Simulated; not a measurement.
# CdAu (Pm-3m): displacement scan with seeded SCF runs from a Python script

A script is to give a displacement scan with seeded SCF runs; the system is CdAu (Pm-3m).

All numbers are computed with the Python package of the program. Level of theory: DFT PBE, plane waves, PAW.

## Step 1: The structure

The structure is cubic, space group Pm-3m (No. 221). The conventional cell has a = 3.320 Å, b = 3.320 Å, c = 3.320 Å, α = 90.00°, β = 90.00°, γ = 90.00°. Around Cd (site symmetry m-3m) lie 8 Au at 2.88 Å. Au (site symmetry m-3m) is surrounded by 8 Cd at 2.88 Å.

No structure file is read: the coordinates are typed or built in the script.

## Step 2: The script

Input file walk_cdau.py:

```python
import warnings

import dft as az
import numpy as np


def main() -> None:
    warnings.simplefilter("ignore", az.DeckWarning)

    lattice = az.Lattice.of(
        [3.32, 0.0, 0.0],
        [0.0, 3.32, 0.0],
        [0.0, 0.0, 3.32],
    )
    sites = [
        ("Cd", [0.5, 0.5, 0.5]),
        ("Au", [0.0, 0.0, 0.0]),
    ]
    cdau = az.Crystal(lattice=lattice)
    for symbol, position in sites:
        cdau = cdau.atom(symbol, position)

    start = np.array(cdau.resolved().sites[0].position)
    previous, rows = None, []
    for step in range(5):
        target = start + step * 0.015 * np.eye(3)[2]
        calculation = (
            cdau.move(0, to=target).calculation()
            .occupations(az.OccupationsMethod.FERMI_DIRAC, width=0.1)
            .basis(420)
            .kpoints(6, center="gamma")
            .functional("PBE")
            .scf(tolerance=1e-08)
            .forces()
        )
        session = calculation.session()
        if previous is not None:
            session.seed_next_step(previous)
        previous = session.plan(retain="density").execute()
        summary = previous.report
        rows.append((step, summary["lagrangian_ev"], float(np.linalg.norm(summary["forces_ev_ang"][0])), summary["n_iterations"], summary["n_symmetry_ops"]))
    rows = [(row[0], 1000 * (row[1] - rows[0][1]), *row[2:]) for row in rows]
    lines = [",".join(["step", "dE meV", "force on it eV/A", "iterations", "operations"])] + [",".join(f"{v:.4f}" if isinstance(v, float) else str(v) for v in row) for row in rows]
    print("\n".join(lines))
    with open("walk.csv", "w") as handle:
        handle.write("\n".join(lines) + "\n")


if __name__ == "__main__":
    main()
```

## Step 3: The input behind the calls

The engine receives this input (first run):

```yaml
crystal:
  lattice:
    - [3.32, 0.0, 0.0]
    - [0.0, 3.32, 0.0]
    - [0.0, 0.0, 3.32]
  atoms:
    - { symbol: Cd, position: [0.5, 0.5, 0.5] }
    - { symbol: Au, position: [0.0, 0.0, 0.0] }
basis:
  ecutwfc: 420.0
kpoints:
  mp_grid:
    grid: [6, 6, 6]
    shift: [0.0, 0.0, 0.0]
hamiltonian:
  xc: pbe
scf:
  convergence:
    dr2_threshold: 1.0e-08
  occupations:
    method: fermi_dirac
    width: 0.1
output:
  forces: true
```

## Step 4: The run

Launch:

```console
> python walk_cdau.py
```

What it wrote:

```text
step,dE meV,force on it eV/A,iterations,operations
0,0.0000,0.0000,6,48
1,5.3442,0.2147,7,8
2,21.3828,0.4295,7,8
3,48.1290,0.6447,7,8
4,85.5921,0.8599,6,8
```

Run time: 12 s. Hardware: 1 thread of Arm Neoverse V2, shared host; peak memory 0.39 GiB.

## Step 5: What changed from run to run

The engine's inputs for some of the other runs:

Run 2, against run 1:

```diff
@@ -7 +7 @@
-    - { symbol: Cd, position: [0.5, 0.5, 0.5] }
+    - { symbol: Cd, position: [0.5, 0.5, 0.515] }
```

Run 3, against run 1:

```diff
@@ -7 +7 @@
-    - { symbol: Cd, position: [0.5, 0.5, 0.5] }
+    - { symbol: Cd, position: [0.5, 0.5, 0.53] }
```

Run 5, against run 1:

```diff
@@ -7 +7 @@
-    - { symbol: Cd, position: [0.5, 0.5, 0.5] }
+    - { symbol: Cd, position: [0.5, 0.5, 0.56] }
```

Lines on the test bed's own set-up are left out of the output.

## Step 6: What each run gave

From the records of these 5 runs:

```csv
run,shift of atom 1 from run 1 (Å),energy from run 1 (meV/atom),SCF cycles,CPU time (s)
1,0.000,0.00,6,0.86
2,0.050,2.67,7,2.5
3,0.100,10.69,7,2.5
4,0.149,24.06,7,2.5
5,0.199,42.80,6,2.5
```

Energies are free energies F = E - TS of the smeared occupations. 

## Step 7: What came out

| quantity | value |
| --- | --- |
| runs compared | 5 |
| range of energy | 42.80 meV/atom |
| lowest point, shift of atom 1 from run 1 (Å) | 0.000 |

What this shows: The lowest point is at the first value of the scan; the highest lies 42.8 meV/atom above it. Notes:
- For a metal this k-point mesh is coarse: on a finer one energies can move by several to tens of meV an atom and pressures by half a GPa or more, differences at one mesh by less.
- Spin-orbit coupling, which matters for elements this heavy, is left out.
- The first step keeps the crystal's symmetry; the moved atom lowers it.
